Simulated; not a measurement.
**WCl (quartet): PBE, BLYP, r2SCAN, B97M-V, PBE0, B3LYP over vertical spin and charge gaps, def2-QZVPP**

How well do these functionals follow the top wave-function level for WCl (quartet) over vertical spin and charge gaps?

The runs use an electronic-structure code, Gaussian basis; def2-QZVPP, all electrons in the functionals.

Plan: PBE, BLYP, r2SCAN, B97M-V, PBE0, B3LYP, at charge 0, quartet; charge 0, doublet; charge 0, sextet; charge 1, triplet; charge 1, quintet.

## (1) The system

The geometry is a PBE0/def2-TZVP stationary point (not a proven minimum). No spin-orbit coupling is included. Elements past krypton take def2 core potentials.

2 atoms, charge 0, spin multiplicity 4.

Atoms are counted from 1 here; the program's logs count them from 0.

Bond lengths: W1–Cl2 2.233 Å.

No dispersion term is added; B97M-V holds VV10 nonlocal correlation. B3LYP takes the VWN-RPA correlation.

The geometry shown and the zero of energy belong to the point charge 0, quartet. The yardstick, UCCSD(T), and other wave-function levels (R restricted, U unrestricted, valence and pair active spaces) come from earlier runs.

## (2) PBE, charge 0, quartet

The input, in.yaml:

```yaml
crystal:
  periodic: [false, false, false]
  atoms:
    - {symbol: W, position_ang: [0.000000, 0.000000, 0.000000]}
    - {symbol: Cl, position_ang: [0.000000, 0.000000, 2.233000]}
basis:
  gaussian: {orbitals: "def2-QZVPP.json"}
magnetization: {spin_polarized: true, initial_magnetization: 3}
hamiltonian: {xc: {name: PBE}}
output: {orbitals: {seedname: orbitals}}
```

Command:

```sh
$ dft run in.yaml --threads 2 --pin off --events-out ev --progress --plain --max-ram 15360MiB --backend cuda --devices 0, --max-vram 18GiB
```

The program printed (excerpt; [...] marks lines left out):

```text
Functional definition: PBE
  name "PBE"
  cite "Perdew, Burke & Ernzerhof, Phys. Rev. Lett. 77, 3865 (1996) doi:10.1103/PhysRevLett.77.3865"
  parent pbe
[...]
749 factors; their error is unknown
[...]
mean field -14342.42459408 eV, -527.0743821878 hartree, gradient 2.0e-5 eV, S^2 4.403345; 15 other end points of the search recorded, 0 dependent functions left out
reference -14342.42462859 eV, -527.0743834560 hartree; 17, 14 occupied and 134, 137 virtual orbitals, 749 factors
Total energy: -14342.42462859 eV, -527.0743834560 hartree
```

Wall time 11 s (1 × H100 (card shared with other runs) with 2 threads of AMD EPYC 7R13, shared host); peak host memory 0.82 GiB.

From the report: ⟨S²⟩ of the determinant 4.403 (pure quartet: 3.75). The determinant is far from a pure spin state, so its energy mixes those of several spin states (harmless only where they are near-degenerate, as at dissociation).

## (3) PBE, charge 0, doublet

in.yaml, as its differences from that of step 2:

```diff
@@ -7,3 +7,3 @@
   gaussian: {orbitals: "def2-QZVPP.json"}
-magnetization: {spin_polarized: true, initial_magnetization: 3}
+magnetization: {spin_polarized: true, initial_magnetization: 1}
 hamiltonian: {xc: {name: PBE}}
```

Same command.

The program printed (excerpt; [...] marks lines left out):

```text
Functional definition: PBE
  name "PBE"
  cite "Perdew, Burke & Ernzerhof, Phys. Rev. Lett. 77, 3865 (1996) doi:10.1103/PhysRevLett.77.3865"
  parent pbe
[...]
749 factors; their error is unknown
[...]
mean field -14341.91418242 eV, -527.0556249052 hartree, gradient 7.6e-6 eV, S^2 2.423638; 16 other end points of the search recorded, 0 dependent functions left out
reference -14341.91421702 eV, -527.0556261767 hartree; 16, 15 occupied and 135, 136 virtual orbitals, 749 factors
Total energy: -14341.91421702 eV, -527.0556261767 hartree
```

It took 9.5 s on 1 × H100 (card shared with other runs) with 2 threads of AMD EPYC 7R13, shared host; peak host memory 0.85 GiB.

From the report: ⟨S²⟩ of the determinant 2.424 (pure doublet: 0.75). The determinant is far from a pure spin state, so its energy mixes those of several spin states (harmless only where they are near-degenerate, as at dissociation).

From charge 0, quartet: +11.8 kcal/mol.

## (4) PBE, charge 0, sextet

in.yaml, as its differences from that of step 3:

```diff
@@ -7,3 +7,3 @@
   gaussian: {orbitals: "def2-QZVPP.json"}
-magnetization: {spin_polarized: true, initial_magnetization: 1}
+magnetization: {spin_polarized: true, initial_magnetization: 5}
 hamiltonian: {xc: {name: PBE}}
```

The command is unchanged.

The program printed (excerpt; [...] marks lines left out):

```text
Functional definition: PBE
  name "PBE"
  cite "Perdew, Burke & Ernzerhof, Phys. Rev. Lett. 77, 3865 (1996) doi:10.1103/PhysRevLett.77.3865"
  parent pbe
[...]
749 factors; their error is unknown
[...]
mean field -14343.11967027 eV, -527.0999257668 hartree, gradient 2.8e-5 eV, S^2 8.759539; 4 other end points of the search recorded, 0 dependent functions left out
reference -14343.11971004 eV, -527.0999272283 hartree; 18, 13 occupied and 133, 138 virtual orbitals, 749 factors
Total energy: -14343.11971004 eV, -527.0999272283 hartree
```

Wall time 6 s (1 × H100 (card shared with other runs) with 2 threads of AMD EPYC 7R13, shared host); peak host memory 0.81 GiB.

From the report: ⟨S²⟩ of the determinant 8.760 (pure sextet: 8.75).

From charge 0, quartet: -16.0 kcal/mol.

## (5) PBE, charge 1, triplet

in.yaml, as its differences from that of step 4:

```diff
@@ -7,3 +7,4 @@
   gaussian: {orbitals: "def2-QZVPP.json"}
-magnetization: {spin_polarized: true, initial_magnetization: 5}
+total_charge: 1
+magnetization: {spin_polarized: true, initial_magnetization: 2}
 hamiltonian: {xc: {name: PBE}}
```

The command is unchanged.

The program printed (excerpt; [...] marks lines left out):

```text
Functional definition: PBE
  name "PBE"
  cite "Perdew, Burke & Ernzerhof, Phys. Rev. Lett. 77, 3865 (1996) doi:10.1103/PhysRevLett.77.3865"
  parent pbe
[...]
749 factors; their error is unknown
[...]
mean field -14334.33363877 eV, -526.7770450647 hartree, gradient 5.4e-6 eV, S^2 2.948604; 22 other end points of the search recorded, 0 dependent functions left out
reference -14334.33367318 eV, -526.7770463290 hartree; 16, 14 occupied and 135, 137 virtual orbitals, 749 factors
Total energy: -14334.33367318 eV, -526.7770463290 hartree
```

Run time: 8.5 s. Hardware: 1 × H100 (card shared with other runs) with 2 threads of AMD EPYC 7R13, shared host; peak host memory 0.84 GiB.

From the report: ⟨S²⟩ of the determinant 2.949 (pure triplet: 2.00). The determinant is far from a pure spin state, so its energy mixes those of several spin states (harmless only where they are near-degenerate, as at dissociation).

From charge 0, quartet: +186.6 kcal/mol.

## (6) PBE, charge 1, quintet

in.yaml, as its differences from that of step 5:

```diff
@@ -8,3 +8,3 @@
 total_charge: 1
-magnetization: {spin_polarized: true, initial_magnetization: 2}
+magnetization: {spin_polarized: true, initial_magnetization: 4}
 hamiltonian: {xc: {name: PBE}}
```

The command is unchanged.

The program printed (excerpt; [...] marks lines left out):

```text
Functional definition: PBE
  name "PBE"
  cite "Perdew, Burke & Ernzerhof, Phys. Rev. Lett. 77, 3865 (1996) doi:10.1103/PhysRevLett.77.3865"
  parent pbe
[...]
749 factors; their error is unknown
[...]
mean field -14335.11843164 eV, -526.8058856703 hartree, gradient 2.3e-5 eV, S^2 6.036816; 9 other end points of the search recorded, 0 dependent functions left out
reference -14335.11846940 eV, -526.8058870583 hartree; 17, 13 occupied and 134, 138 virtual orbitals, 749 factors
Total energy: -14335.11846940 eV, -526.8058870583 hartree
```

Wall time 15 s (1 × H100 (card shared with other runs) with 2 threads of AMD EPYC 7R13, shared host); peak host memory 0.8 GiB.

From the report: ⟨S²⟩ of the determinant 6.037 (pure quintet: 6.00).

From charge 0, quartet: +168.5 kcal/mol.

## (7) BLYP, charge 0, quartet

The input, in.yaml:

```yaml
crystal:
  periodic: [false, false, false]
  atoms:
    - {symbol: W, position_ang: [0.000000, 0.000000, 0.000000]}
    - {symbol: Cl, position_ang: [0.000000, 0.000000, 2.233000]}
basis:
  gaussian: {orbitals: "def2-QZVPP.json"}
magnetization: {spin_polarized: true, initial_magnetization: 3}
hamiltonian: {xc: {name: BLYP}}
```

Same command.

The program printed (excerpt; [...] marks lines left out):

```text
Functional definition: BLYP
  name "BLYP"
  cite "Becke, Phys. Rev. A 38, 3098 (1988) doi:10.1103/PhysRevA.38.3098"
  cite "Lee, Yang & Parr, Phys. Rev. B 37, 785 (1988) doi:10.1103/PhysRevB.37.785"
[...]
749 factors; their error is unknown
[...]
mean field -14346.19967520 eV, -527.2131138603 hartree, gradient 9.0e-6 eV, S^2 4.217116; 15 other end points of the search recorded, 0 dependent functions left out
reference -14346.19991848 eV, -527.2131228005 hartree; 17, 14 occupied and 134, 137 virtual orbitals, 749 factors
Total energy: -14346.19991848 eV, -527.2131228005 hartree
```

Run time: 7.5 s. Hardware: 1 × H100 (card shared with other runs) with 2 threads of AMD EPYC 7R13, shared host; peak host memory 0.83 GiB.

From the report: ⟨S²⟩ of the determinant 4.217 (pure quartet: 3.75).

## (8) BLYP, charge 0, doublet

in.yaml, as its differences from that of step 7:

```diff
@@ -7,3 +7,3 @@
   gaussian: {orbitals: "def2-QZVPP.json"}
-magnetization: {spin_polarized: true, initial_magnetization: 3}
+magnetization: {spin_polarized: true, initial_magnetization: 1}
 hamiltonian: {xc: {name: BLYP}}
```

Launched as before.

The program printed (excerpt; [...] marks lines left out):

```text
Functional definition: BLYP
  name "BLYP"
  cite "Becke, Phys. Rev. A 38, 3098 (1988) doi:10.1103/PhysRevA.38.3098"
  cite "Lee, Yang & Parr, Phys. Rev. B 37, 785 (1988) doi:10.1103/PhysRevB.37.785"
[...]
749 factors; their error is unknown
[...]
mean field -14345.77053636 eV, -527.1973432988 hartree, gradient 2.3e-6 eV, S^2 2.297554; 28 other end points of the search recorded, 0 dependent functions left out
reference -14345.77078089 eV, -527.1973522849 hartree; 16, 15 occupied and 135, 136 virtual orbitals, 749 factors
Total energy: -14345.77078089 eV, -527.1973522849 hartree
```

Run time: 10 s. Hardware: 1 × H100 (card shared with other runs) with 2 threads of AMD EPYC 7R13, shared host; peak host memory 0.84 GiB.

From the report: ⟨S²⟩ of the determinant 2.298 (pure doublet: 0.75). The determinant is far from a pure spin state, so its energy mixes those of several spin states (harmless only where they are near-degenerate, as at dissociation).

From charge 0, quartet: +9.9 kcal/mol.

## (9) BLYP, charge 0, sextet

in.yaml, as its differences from that of step 8:

```diff
@@ -7,3 +7,3 @@
   gaussian: {orbitals: "def2-QZVPP.json"}
-magnetization: {spin_polarized: true, initial_magnetization: 1}
+magnetization: {spin_polarized: true, initial_magnetization: 5}
 hamiltonian: {xc: {name: BLYP}}
```

Launched as before.

The program printed (excerpt; [...] marks lines left out):

```text
Functional definition: BLYP
  name "BLYP"
  cite "Becke, Phys. Rev. A 38, 3098 (1988) doi:10.1103/PhysRevA.38.3098"
  cite "Lee, Yang & Parr, Phys. Rev. B 37, 785 (1988) doi:10.1103/PhysRevB.37.785"
[...]
749 factors; their error is unknown
[...]
mean field -14346.57009971 eV, -527.2267267098 hartree, gradient 5.7e-5 eV, S^2 8.755387; 5 other end points of the search recorded, 0 dependent functions left out
reference -14346.57034970 eV, -527.2267358967 hartree; 18, 13 occupied and 133, 138 virtual orbitals, 749 factors
Total energy: -14346.57034970 eV, -527.2267358967 hartree
```

Run time: 9 s. Hardware: 1 × H100 (card shared with other runs) with 2 threads of AMD EPYC 7R13, shared host; peak host memory 0.8 GiB.

From the report: ⟨S²⟩ of the determinant 8.755 (pure sextet: 8.75).

From charge 0, quartet: -8.5 kcal/mol.

## (10) BLYP, charge 1, triplet

in.yaml, as its differences from that of step 9:

```diff
@@ -7,3 +7,4 @@
   gaussian: {orbitals: "def2-QZVPP.json"}
-magnetization: {spin_polarized: true, initial_magnetization: 5}
+total_charge: 1
+magnetization: {spin_polarized: true, initial_magnetization: 2}
 hamiltonian: {xc: {name: BLYP}}
```

Same command.

The program printed (excerpt; [...] marks lines left out):

```text
Functional definition: BLYP
  name "BLYP"
  cite "Becke, Phys. Rev. A 38, 3098 (1988) doi:10.1103/PhysRevA.38.3098"
  cite "Lee, Yang & Parr, Phys. Rev. B 37, 785 (1988) doi:10.1103/PhysRevB.37.785"
[...]
749 factors; their error is unknown
[...]
mean field -14338.25354916 eV, -526.9210991145 hartree, gradient 3.9e-6 eV, S^2 2.919885; 29 other end points of the search recorded, 0 dependent functions left out
reference -14338.25380503 eV, -526.9211085173 hartree; 16, 14 occupied and 135, 137 virtual orbitals, 749 factors
Total energy: -14338.25380503 eV, -526.9211085173 hartree
```

Wall time 11 s (1 × H100 (card shared with other runs) with 2 threads of AMD EPYC 7R13, shared host); peak host memory 0.84 GiB.

From the report: ⟨S²⟩ of the determinant 2.920 (pure triplet: 2.00). The determinant is far from a pure spin state, so its energy mixes those of several spin states (harmless only where they are near-degenerate, as at dissociation).

From charge 0, quartet: +183.2 kcal/mol.

## (11) BLYP, charge 1, quintet

in.yaml, as its differences from that of step 10:

```diff
@@ -8,3 +8,3 @@
 total_charge: 1
-magnetization: {spin_polarized: true, initial_magnetization: 2}
+magnetization: {spin_polarized: true, initial_magnetization: 4}
 hamiltonian: {xc: {name: BLYP}}
```

Same command.

The program printed (excerpt; [...] marks lines left out):

```text
Functional definition: BLYP
  name "BLYP"
  cite "Becke, Phys. Rev. A 38, 3098 (1988) doi:10.1103/PhysRevA.38.3098"
  cite "Lee, Yang & Parr, Phys. Rev. B 37, 785 (1988) doi:10.1103/PhysRevB.37.785"
[...]
749 factors; their error is unknown
[...]
mean field -14338.83182713 eV, -526.9423504376 hartree, gradient 6.3e-6 eV, S^2 6.021008; 14 other end points of the search recorded, 0 dependent functions left out
reference -14338.83208536 eV, -526.9423599276 hartree; 17, 13 occupied and 134, 138 virtual orbitals, 749 factors
Total energy: -14338.83208536 eV, -526.9423599276 hartree
```

It took 17 s on 1 × H100 (card shared with other runs) with 2 threads of AMD EPYC 7R13, shared host; peak host memory 0.81 GiB.

From the report: ⟨S²⟩ of the determinant 6.021 (pure quintet: 6.00).

From charge 0, quartet: +169.9 kcal/mol.

## (12) r2SCAN, charge 0, quartet

The input, in.yaml:

```yaml
crystal:
  periodic: [false, false, false]
  atoms:
    - {symbol: W, position_ang: [0.000000, 0.000000, 0.000000]}
    - {symbol: Cl, position_ang: [0.000000, 0.000000, 2.233000]}
basis:
  gaussian: {orbitals: "def2-QZVPP.json"}
magnetization: {spin_polarized: true, initial_magnetization: 3}
hamiltonian: {xc: {name: r2SCAN}}
```

Same command.

The program printed (excerpt; [...] marks lines left out):

```text
Functional definition: r2SCAN
  name "r2SCAN"
  cite "Furness, Kaplan, Ning, Perdew & Sun, J. Phys. Chem. Lett. 11, 8208 (2020) doi:10.1021/acs.jpclett.0c02405"
  cite "Furness, Kaplan, Ning, Perdew & Sun, J. Phys. Chem. Lett. 11, 9248 (2020) doi:10.1021/acs.jpclett.0c03077"
  parent r2scan
[...]
749 factors; their error is unknown
[...]
mean field -14346.88043762 eV, -527.2381314179 hartree, gradient 1.0e-5 eV, S^2 4.566915; 9 other end points of the search recorded, 0 dependent functions left out
reference -14346.88045693 eV, -527.2381321272 hartree; 17, 14 occupied and 134, 137 virtual orbitals, 749 factors
Total energy: -14346.88045693 eV, -527.2381321272 hartree
```

Run time: 11 s. Hardware: 1 × H100 (card shared with other runs) with 2 threads of AMD EPYC 7R13, shared host; peak host memory 0.87 GiB.

From the report: ⟨S²⟩ of the determinant 4.567 (pure quartet: 3.75). The determinant is far from a pure spin state, so its energy mixes those of several spin states (harmless only where they are near-degenerate, as at dissociation).

(Part 1 of 3 ends here.)
